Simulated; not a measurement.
# CH5GaSe: single points with varied inputs

Aim: run CH5GaSe under a spread of inputs, and see what each costs and gives.

Program: an electronic-structure code, Gaussian basis. Level of theory: the settings change from run to run. These are calculated values, not measurements.

## 1. The geometry

The structure was relaxed beforehand with PBE0-D4 in a triple-zeta def2 set.

SMILES `C[Se][GaH2]`, 8 atoms, charge 0, spin multiplicity 1.

Atoms are counted from 1 here; the program's logs count them from 0.

Bond lengths: C1–Se2 1.961 Å, C1–H4 1.088 Å, C1–H5 1.088 Å, C1–H6 1.088 Å, Se2–Ga3 2.306 Å, Ga3–H7 1.560 Å, Ga3–H8 1.566 Å. Angles: Se2–C1–H4 108.4°, Se2–C1–H5 108.4°, Se2–C1–H6 110.3°, H4–C1–H5 109.9°, H4–C1–H6 109.9°, H5–C1–H6 109.9°, C1–Se2–Ga3 100.1°, Se2–Ga3–H7 117.1°, Se2–Ga3–H8 116.4°, H7–Ga3–H8 126.5°.

## 2. wB97/cc-pVTZ

Options: charge +1, multiplicity 2, atoms shaken by 0.08 Å.

File in.yaml:

```yaml
crystal:
  periodic: [false, false, false]
  atoms:
    - {symbol: C, position_ang: [-1.004488, 1.035285, -0.332984]}
    - {symbol: Se, position_ang: [1.070136, 0.848131, -0.069061]}
    - {symbol: Ga, position_ang: [1.178111, -1.464945, 0.316139]}
    - {symbol: H, position_ang: [-1.180896, 1.585730, -1.297654]}
    - {symbol: H, position_ang: [-1.105612, 1.819448, 0.554336]}
    - {symbol: H, position_ang: [-1.465790, 0.235064, 0.063827]}
    - {symbol: H, position_ang: [2.585372, -2.035149, 0.408305]}
    - {symbol: H, position_ang: [-0.270761, -2.052497, 0.420907]}
basis:
  gaussian: {orbitals: cc-pVTZ}
total_charge: 1
magnetization: {spin_polarized: true, initial_magnetization: 1}
hamiltonian: {xc: {name: wB97}}
```

Launch:

```bash
dft run in.yaml --threads 4 --pin off --events-out ev --progress --plain --max-ram 10444MiB
```

Output:

```text
Functional definition: wB97
  name "wB97"
  cite "Chai & Head-Gordon, J. Chem. Phys. 128, 084106 (2008) doi:10.1063/1.2834918"
  cite "Becke, J. Chem. Phys. 107, 8554 (1997) doi:10.1063/1.475007"
  parameter omega = 0.4/bohr
  parameter cx1 = 1.13116
  parameter cx2 = -2.74915
  parameter cx3 = 12.0900
  parameter cx4 = -5.71642
  parameter css1 = -2.55352
  parameter css2 = 11.8926
  parameter css3 = -26.9452
  parameter css4 = 17.0927
  parameter cos1 = 3.99051
  parameter cos2 = -17.0066
  parameter cos3 = 1.07292
  parameter cos4 = 8.88211
  # The coefficients of nought are those of the uniform gas.
  exchange = spin_sum(e_x_unif_sr(omega)*poly(b97_u_x, 1, cx1, cx2, cx3, cx4)) + exact_x_lr(omega)
  correlation = spin_sum(e_c_pw_same_spin*poly(b97_u_same, 1, css1, css2, css3, css4))
      + integral(e_c_pw_opposite_spin*poly(b97_u_opposite, 1, cos1, cos2, cos3, cos4))
1207 factors; their error is unknown
363 factors; integrals over basis functions are off by at most 2.3e-5 eV
mean field evaluation 1: about -118843.8182 eV, gradient 2.9e1 eV
mean field evaluation 2: about -118845.1728 eV, gradient 2.4e1 eV
mean field evaluation 4: about -118847.8558 eV, gradient 1.2e0 eV
mean field evaluation 8: about -118847.8729 eV, gradient 7.5e-2 eV
mean field evaluation 16: about -118847.8464 eV, gradient 4.3e-3 eV
mean field -118847.84638053 eV, -4367.5777965209 hartree, gradient 5.1e-5 eV, S^2 0.753826; 2 other end points of the search recorded, 0 dependent functions left out
reference -118847.84636964 eV, -4367.5777961205 hartree; 38, 37 occupied and 148, 149 virtual orbitals, 1207 factors
Total energy: -118847.84636964 eV, -4367.5777961205 hartree
```

Run time: 12 s. Hardware: 4 threads of Intel Xeon Platinum 8488C, shared host; peak memory 0.58 GiB.

⟨S²⟩ 0.754.

## 3. wB97X/aug-pcseg-2

Set apart from the defaults: charge +1, multiplicity 2, high accuracy.

File in.yaml:

```yaml
crystal:
  periodic: [false, false, false]
  atoms:
    - {symbol: C, position_ang: [-0.888659, 1.129451, -0.188497]}
    - {symbol: Se, position_ang: [1.055709, 0.879033, -0.164412]}
    - {symbol: Ga, position_ang: [1.165912, -1.390229, 0.231263]}
    - {symbol: H, position_ang: [-1.171313, 1.528281, -1.160450]}
    - {symbol: H, position_ang: [-1.153095, 1.837503, 0.594058]}
    - {symbol: H, position_ang: [-1.393457, 0.181207, -0.016121]}
    - {symbol: H, position_ang: [2.586928, -2.027465, 0.328393]}
    - {symbol: H, position_ang: [-0.202016, -2.137792, 0.375765]}
basis:
  gaussian: {orbitals: aug-pcseg-2}
total_charge: 1
magnetization: {spin_polarized: true, initial_magnetization: 1}
hamiltonian: {xc: {name: wB97X}}
accuracy: high
```

Same command.

Output, shortened:

```text
Functional definition: wB97X
  name "wB97X"
  cite "Chai & Head-Gordon, J. Chem. Phys. 128, 084106 (2008) doi:10.1063/1.2834918"
  cite "Becke, J. Chem. Phys. 107, 8554 (1997) doi:10.1063/1.475007"
[...]
  # The coefficients of nought are those of the uniform gas.
[...]
      + exact_x_lr(omega)
[...]
      + integral(e_c_pw_opposite_spin*poly(b97_u_opposite, 1, cos1, cos2, cos3, cos4))
4091 factors; integrals over basis functions are off by at most 4.3e-9 eV
830 factors; integrals over basis functions are off by at most 2.0e-9 eV
[...]
mean field -118842.64600146 eV, -4367.3866861150 hartree, gradient 5.8e-8 eV, S^2 0.753318; 2 other end points of the search recorded, 0 dependent functions left out
reference -118842.64599626 eV, -4367.3866859239 hartree; 38, 37 occupied and 241, 242 virtual orbitals, 4091 factors
Total energy: -118842.64599626 eV, -4367.3866859239 hartree
```

Wall time 73 s (4 threads of Intel Xeon Platinum 8488C, shared host); peak memory 3.9 GiB.

⟨S²⟩ 0.753.

## 4. r2SCAN50/def2-TZVPD

Set apart from the defaults: a point charge of 1.00 e beside it, D3(BJ) dispersion.

in.yaml, as its differences from that of step 3:

```diff
@@ -12,6 +12,4 @@
 basis:
-  gaussian: {orbitals: aug-pcseg-2}
-total_charge: 1
-magnetization: {spin_polarized: true, initial_magnetization: 1}
-hamiltonian: {xc: {name: wB97X}}
-accuracy: high
+  gaussian: {orbitals: def2-TZVPD, point_charges: [{charge: 1.00, position_ang: [6.313, 0.410, 0.188]}]}
+hamiltonian: {xc: {name: r2SCAN50}, dispersion: d3bj}
+output: {forces: true}
```

Same command.

Output, shortened:

```text
Warning: the engine holds no damping parameters fitted to this dispersion correction and functional, so the run takes those fitted to r2scan50 beside the three-body term, which d3bj leaves out (hamiltonian.dispersion, under Limitations)
Functional definition: r2SCAN50
  name "r2SCAN50"
  cite "Bursch, Neugebauer, Ehlert & Grimme, J. Chem. Phys. 156, 134105 (2022) doi:10.1063/5.0086040"
  cite "Furness, Kaplan, Ning, Perdew & Sun, J. Phys. Chem. Lett. 11, 8208 (2020) doi:10.1021/acs.jpclett.0c02405"
  cite "Furness, Kaplan, Ning, Perdew & Sun, J. Phys. Chem. Lett. 11, 9248 (2020) doi:10.1021/acs.jpclett.0c03077"
  parent r2scan
[...]
1433 factors; their error is unknown
[...]
mean field -118844.30363375 eV, -4367.4476029781 hartree, gradient 1.7e-5 eV, S^2 0.000000; 0 other end points of the search recorded, 0 dependent functions left out
[...]
reference -118844.30364302 eV, -4367.4476033188 hartree; 38, 38 occupied and 155, 155 virtual orbitals, 1433 factors
Total energy: -118844.36226264 eV, -4367.4497575499 hartree
Atom 0 at    -0.888659     1.129451    -0.188497 Å, force    -0.127107     0.077760    -0.003581 eV/Å
Atom 1 at     1.055709     0.879033    -0.164412 Å, force    -0.177674    -0.205932     0.038572 eV/Å
Atom 2 at     1.165912    -1.390229     0.231263 Å, force    -0.398617     0.045845    -0.017650 eV/Å
Atom 3 at    -1.171313     1.528281    -1.160450 Å, force     0.136231    -0.131129     0.289231 eV/Å
Atom 4 at    -1.153095     1.837503     0.594058 Å, force     0.125286    -0.222777    -0.231161 eV/Å
Atom 5 at    -1.393457     0.181207    -0.016121 Å, force     0.200536     0.263282    -0.048588 eV/Å
Atom 6 at     2.586928    -2.027465     0.328393 Å, force     0.039757     0.086577    -0.004358 eV/Å
Atom 7 at    -0.202016    -2.137792     0.375765 Å, force     0.291515     0.090758    -0.017508 eV/Å
Dipole moment:    -0.612640    -0.108731     0.008921 e Å
```

It took 3.9 s on 4 threads of Intel Xeon Platinum 8488C, shared host; peak memory 0.65 GiB.

Largest force 0.402 eV/Å, dipole 2.99 D.

## 5. wB97/def2-SVP

Set apart from the defaults: multiplicity 3, restricted open-shell orbitals, a point charge of 2.00 e beside it, relativity set to none, high accuracy.

in.yaml, as its differences from that of step 4:

```diff
@@ -12,4 +12,5 @@
 basis:
-  gaussian: {orbitals: def2-TZVPD, point_charges: [{charge: 1.00, position_ang: [6.313, 0.410, 0.188]}]}
-hamiltonian: {xc: {name: r2SCAN50}, dispersion: d3bj}
-output: {forces: true}
+  gaussian: {orbitals: def2-SVP, point_charges: [{charge: 2.00, position_ang: [5.928, 0.409, -0.636]}]}
+magnetization: {spin_polarized: false, initial_magnetization: 2}
+hamiltonian: {xc: {name: wB97}, pseudopotentials: {relativity: none}}
+accuracy: high
```

The command is unchanged.

Output, shortened:

```text
Functional definition: wB97
  name "wB97"
  cite "Chai & Head-Gordon, J. Chem. Phys. 128, 084106 (2008) doi:10.1063/1.2834918"
  cite "Becke, J. Chem. Phys. 107, 8554 (1997) doi:10.1063/1.475007"
[...]
  # The coefficients of nought are those of the uniform gas.
[...]
      + integral(e_c_pw_opposite_spin*poly(b97_u_opposite, 1, cos1, cos2, cos3, cos4))
2171 factors; integrals over basis functions are off by at most 9.6e-9 eV
555 factors; integrals over basis functions are off by at most 2.6e-9 eV
[...]
mean field -118835.33739578 eV, -4367.1180998103 hartree, gradient 6.6e-8 eV, S^2 2.000000; 4 other end points of the search recorded, 0 dependent functions left out
reference -118835.33739519 eV, -4367.1180997886 hartree; 39, 37 occupied and 64, 66 virtual orbitals, 2171 factors
Total energy: -118835.33739519 eV, -4367.1180997886 hartree
```

Run time: 16 s. Hardware: 4 threads of Intel Xeon Platinum 8488C, shared host; peak memory 0.89 GiB.

## 6. RPBE/STO-3G

Set apart from the defaults: high accuracy.

in.yaml, as its differences from that of step 5:

```diff
@@ -12,5 +12,5 @@
 basis:
-  gaussian: {orbitals: def2-SVP, point_charges: [{charge: 2.00, position_ang: [5.928, 0.409, -0.636]}]}
-magnetization: {spin_polarized: false, initial_magnetization: 2}
-hamiltonian: {xc: {name: wB97}, pseudopotentials: {relativity: none}}
+  gaussian: {orbitals: STO-3G}
+hamiltonian: {xc: {name: RPBE}}
 accuracy: high
+output: {forces: true}
```

Launched as before.

Output, shortened:

```text
Functional definition: RPBE
  name "RPBE"
  cite "Hammer, Hansen & Nørskov, Phys. Rev. B 59, 7413 (1999) doi:10.1103/PhysRevB.59.7413"
  cite "Perdew, Burke & Ernzerhof, Phys. Rev. Lett. 77, 3865 (1996) doi:10.1103/PhysRevLett.77.3865"
[...]
708 factors; integrals over basis functions are off by at most 3.9e-8 eV
[...]
mean field -117487.11736534 eV, -4317.5719275478 hartree, gradient 1.7e-8 eV, S^2 0.000000; 8 other end points of the search recorded, 0 dependent functions left out
[...]
reference -117487.11736774 eV, -4317.5719276360 hartree; 38, 38 occupied and 8, 8 virtual orbitals, 708 factors
Total energy: -117487.11736774 eV, -4317.5719276360 hartree
Atom 0 at    -0.888659     1.129451    -0.188497 Å, force     0.249346    -0.051825     0.007082 eV/Å
Atom 1 at     1.055709     0.879033    -0.164412 Å, force     0.840518    -3.110130     0.535255 eV/Å
Atom 2 at     1.165912    -1.390229     0.231263 Å, force     0.088539     0.179182    -0.032183 eV/Å
Atom 3 at    -1.171313     1.528281    -1.160450 Å, force    -0.334022     0.324567    -0.621352 eV/Å
Atom 4 at    -1.153095     1.837503     0.594058 Å, force    -0.322731     0.518597     0.479358 eV/Å
Atom 5 at    -1.393457     0.181207    -0.016121 Å, force    -0.408303    -0.529829     0.097516 eV/Å
Atom 6 at     2.586928    -2.027465     0.328393 Å, force    -2.626667     1.247774    -0.191793 eV/Å
Atom 7 at    -0.202016    -2.137792     0.375765 Å, force     2.513322     1.421664    -0.273883 eV/Å
Dipole moment:    -0.277492     0.223199    -0.036210 e Å
```

Run time: 1.7 s. Hardware: 4 threads of Intel Xeon Platinum 8488C, shared host.

Largest force 3.266 eV/Å, dipole 1.72 D.

## 7. B2GP-PLYP/aug-cc-pVTZ

Options: high accuracy.

in.yaml, as its differences from that of step 6:

```diff
@@ -12,5 +12,4 @@
 basis:
-  gaussian: {orbitals: STO-3G}
-hamiltonian: {xc: {name: RPBE}}
+  gaussian: {orbitals: aug-cc-pVTZ}
+hamiltonian: {xc: {name: B2GP-PLYP}}
 accuracy: high
-output: {forces: true}
```

Launched as before.

Output, shortened:

```text
Functional definition: B2GP-PLYP
  name "B2GP-PLYP"
  cite "Karton, Tarnopolsky, Lamère, Schatz & Martin, J. Phys. Chem. A 112, 12868 (2008) doi:10.1021/jp801805p"
  cite "Becke, Phys. Rev. A 38, 3098 (1988) doi:10.1103/PhysRevA.38.3098"
  cite "Lee, Yang & Parr, Phys. Rev. B 37, 785 (1988) doi:10.1103/PhysRevB.37.785"
[...]
4197 factors; integrals over basis functions are off by at most 4.7e-9 eV
[...]
mean field -118812.69419964 eV, -4366.2859777001 hartree, gradient 3.5e-8 eV, S^2 0.000000; 0 other end points of the search recorded, 0 dependent functions left out
19 core orbitals not correlated: weight in the atoms' cores, before any rotation towards them, 1.000 or more for the frozen orbitals, at most 0.000 for the correlated occupied ones
reference -118812.69422136 eV, -4366.2859784984 hartree; 19, 19 occupied and 241, 241 virtual orbitals, 4197 factors
second order -18.56998625 eV of doubles, -0.00000000 eV of singles
Total energy: -118819.37941641 eV, -4366.5316548851 hartree
```

It took 24 s on 4 threads of Intel Xeon Platinum 8488C, shared host; peak memory 2.4 GiB.

## 8. r2SCAN/def2-mTZVP

in.yaml, as its differences from that of step 7:

```diff
@@ -12,4 +12,3 @@
 basis:
-  gaussian: {orbitals: aug-cc-pVTZ}
-hamiltonian: {xc: {name: B2GP-PLYP}}
-accuracy: high
+  gaussian: {orbitals: def2-mTZVP}
+hamiltonian: {xc: {name: r2SCAN}}
```

Launched as before.

Output:

```text
Functional definition: r2SCAN
  name "r2SCAN"
  cite "Furness, Kaplan, Ning, Perdew & Sun, J. Phys. Chem. Lett. 11, 8208 (2020) doi:10.1021/acs.jpclett.0c02405"
  cite "Furness, Kaplan, Ning, Perdew & Sun, J. Phys. Chem. Lett. 11, 9248 (2020) doi:10.1021/acs.jpclett.0c03077"
  parent r2scan
  parameter k0 = 0.174
  parameter k1 = 0.065
  parameter a1 = 4.9479
  exchange = r2scan_x(k0 = k0, k1 = k1, a1 = a1)
  correlation = r2scan_c
1149 factors; their error is unknown
mean field evaluation 1: about -118839.2265 eV, gradient 5.6e1 eV
mean field evaluation 2: about -118829.9489 eV, gradient 8.0e1 eV
mean field evaluation 4: about -118845.5870 eV, gradient 5.5e0 eV
mean field evaluation 8: about -118845.6673 eV, gradient 2.4e-1 eV
mean field evaluation 16: about -118845.5966 eV, gradient 6.5e-4 eV
mean field -118845.59656777 eV, -4367.4951174270 hartree, gradient 2.1e-5 eV, S^2 0.000000; 0 other end points of the search recorded, 0 dependent functions left out
reference -118845.59657986 eV, -4367.4951178713 hartree; 38, 38 occupied and 68, 68 virtual orbitals, 1149 factors
Total energy: -118845.59657986 eV, -4367.4951178713 hartree
```

Run time: 1.4 s. Hardware: 4 threads of Intel Xeon Platinum 8488C, shared host.

## 9. PBE0/def2-mTZVP

in.yaml, as its differences from that of step 8:

```diff
@@ -13,2 +13,3 @@
   gaussian: {orbitals: def2-mTZVP}
-hamiltonian: {xc: {name: r2SCAN}}
+hamiltonian: {xc: {name: PBE0}}
+output: {forces: true}
```

Launched as before.

Output, shortened:

```text
Functional definition: PBE0
  name "PBE0"
  cite "Adamo & Barone, J. Chem. Phys. 110, 6158 (1999) doi:10.1063/1.478522"
  cite "Perdew, Burke & Ernzerhof, Phys. Rev. Lett. 77, 3865 (1996) doi:10.1103/PhysRevLett.77.3865"
  parent pbe
[...]
1013 factors; integrals over basis functions are off by at most 1.0e-3 eV
[...]
mean field -118830.90976730 eV, -4366.9553874647 hartree, gradient 1.7e-5 eV, S^2 0.000000; 0 other end points of the search recorded, 0 dependent functions left out
[...]
reference -118830.90979795 eV, -4366.9553885911 hartree; 38, 38 occupied and 68, 68 virtual orbitals, 1013 factors
Total energy: -118830.90979795 eV, -4366.9553885911 hartree
Atom 0 at    -0.888659     1.129451    -0.188497 Å, force    -0.016558     0.004690    -0.000708 eV/Å
Atom 1 at     1.055709     0.879033    -0.164412 Å, force     0.094121     0.050158    -0.009652 eV/Å
Atom 2 at     1.165912    -1.390229     0.231263 Å, force     0.012422    -0.021933     0.003673 eV/Å
Atom 3 at    -1.171313     1.528281    -1.160450 Å, force    -0.029407    -0.004603     0.021964 eV/Å
Atom 4 at    -1.153095     1.837503     0.594058 Å, force    -0.029838    -0.011778    -0.018449 eV/Å
Atom 5 at    -1.393457     0.181207    -0.016121 Å, force    -0.034275     0.035486    -0.005934 eV/Å
Atom 6 at     2.586928    -2.027465     0.328393 Å, force     0.051731    -0.023060     0.003461 eV/Å
Atom 7 at    -0.202016    -2.137792     0.375765 Å, force    -0.048196    -0.028960     0.005646 eV/Å
Dipole moment:    -0.285957    -0.065293     0.014302 e Å
```

Run time: 1.4 s. Hardware: 4 threads of Intel Xeon Platinum 8488C, shared host.

Largest force 0.107 eV/Å, dipole 1.41 D.

## 10. BHLYP/STO-3G

This run has multiplicity 3, D3(BJ) dispersion, high accuracy.

in.yaml, as its differences from that of step 9:

```diff
@@ -12,4 +12,6 @@
 basis:
-  gaussian: {orbitals: def2-mTZVP}
-hamiltonian: {xc: {name: PBE0}}
+  gaussian: {orbitals: STO-3G}
+magnetization: {spin_polarized: true, initial_magnetization: 2}
+hamiltonian: {xc: {name: BHLYP}, dispersion: d3bj}
+accuracy: high
 output: {forces: true}
```

The command is unchanged.

Output, shortened:

```text
Functional definition: BHLYP
  name "BHLYP"
  cite "Becke, J. Chem. Phys. 98, 1372 (1993) doi:10.1063/1.464304"
  cite "Becke, Phys. Rev. A 38, 3098 (1988) doi:10.1103/PhysRevA.38.3098"
  cite "Lee, Yang & Parr, Phys. Rev. B 37, 785 (1988) doi:10.1103/PhysRevB.37.785"
[...]
708 factors; integrals over basis functions are off by at most 3.9e-8 eV
[...]
mean field -117495.75962013 eV, -4317.8895245535 hartree, gradient 1.9e-8 eV, S^2 2.005389; 6 other end points of the search recorded, 0 dependent functions left out
[...]
reference -117495.75964387 eV, -4317.8895254259 hartree; 39, 37 occupied and 7, 9 virtual orbitals, 708 factors
Total energy: -117496.01578525 eV, -4317.8989384478 hartree
Atom 0 at    -0.888659     1.129451    -0.188497 Å, force     0.603989    -0.248175     0.037519 eV/Å
Atom 1 at     1.055709     0.879033    -0.164412 Å, force    -0.120814     0.553768    -0.096420 eV/Å
Atom 2 at     1.165912    -1.390229     0.231263 Å, force    -0.042115    -1.487485     0.263491 eV/Å
Atom 3 at    -1.171313     1.528281    -1.160450 Å, force    -0.155735     0.049163    -0.034761 eV/Å
Atom 4 at    -1.153095     1.837503     0.594058 Å, force    -0.155121     0.058153     0.018665 eV/Å
Atom 5 at    -1.393457     0.181207    -0.016121 Å, force    -0.126235     0.069294    -0.010381 eV/Å
Atom 6 at     2.586928    -2.027465     0.328393 Å, force    -1.294987     0.468858    -0.069912 eV/Å
Atom 7 at    -0.202016    -2.137792     0.375765 Å, force     1.291018     0.536424    -0.108201 eV/Å
Dipole moment:    -0.306525     0.011211     0.001172 e Å
```

Run time: 19 s. Hardware: 4 threads of Intel Xeon Platinum 8488C, shared host; peak memory 0.29 GiB.

Largest force 1.511 eV/Å, dipole 1.47 D, ⟨S²⟩ 2.005.

## 11. The runs in one table

```csv
level,charge,multiplicity,geometry,functions,energy (eV),time
wB97/cc-pVTZ,1,2,shaken,186,-118847.846,12 s
wB97X/aug-pcseg-2,1,2,relaxed,279,-118842.646,73 s
r2SCAN50/def2-TZVPD,0,1,"relaxed, point charge",193,-118844.362,3.9 s
wB97/def2-SVP,0,3,"relaxed, point charge",103,-118835.337,16 s
RPBE/STO-3G,0,1,relaxed,46,-117487.117,1.7 s
B2GP-PLYP/aug-cc-pVTZ,0,1,relaxed,279,-118819.379,24 s
r2SCAN/def2-mTZVP,0,1,relaxed,106,-118845.597,1.4 s
PBE0/def2-mTZVP,0,1,relaxed,106,-118830.910,1.4 s
BHLYP/STO-3G,0,3,relaxed,46,-117496.016,19 s
```

## 12. Results

```
                                         quantity                     value
                                             runs                         9
                                         quickest  r2SCAN/def2-mTZVP, 1.4 s
                                          slowest   wB97X/aug-pcseg-2, 73 s
spread of total energies, same state and geometry                 1358.5 eV
                  dipole, same state and geometry            1.41 to 1.72 D
```

In words: wB97X/aug-pcseg-2 took 54 times as long as r2SCAN/def2-mTZVP. The jobs differ in tasks and options as well as level. The totals spread over 1358 eV; they can't be compared across methods or bases. At the PBE0-D4/def2-TZVP geometry and in the same state, runs without warnings or point charges leave forces up to 3.27 eV/Å (RPBE/STO-3G).
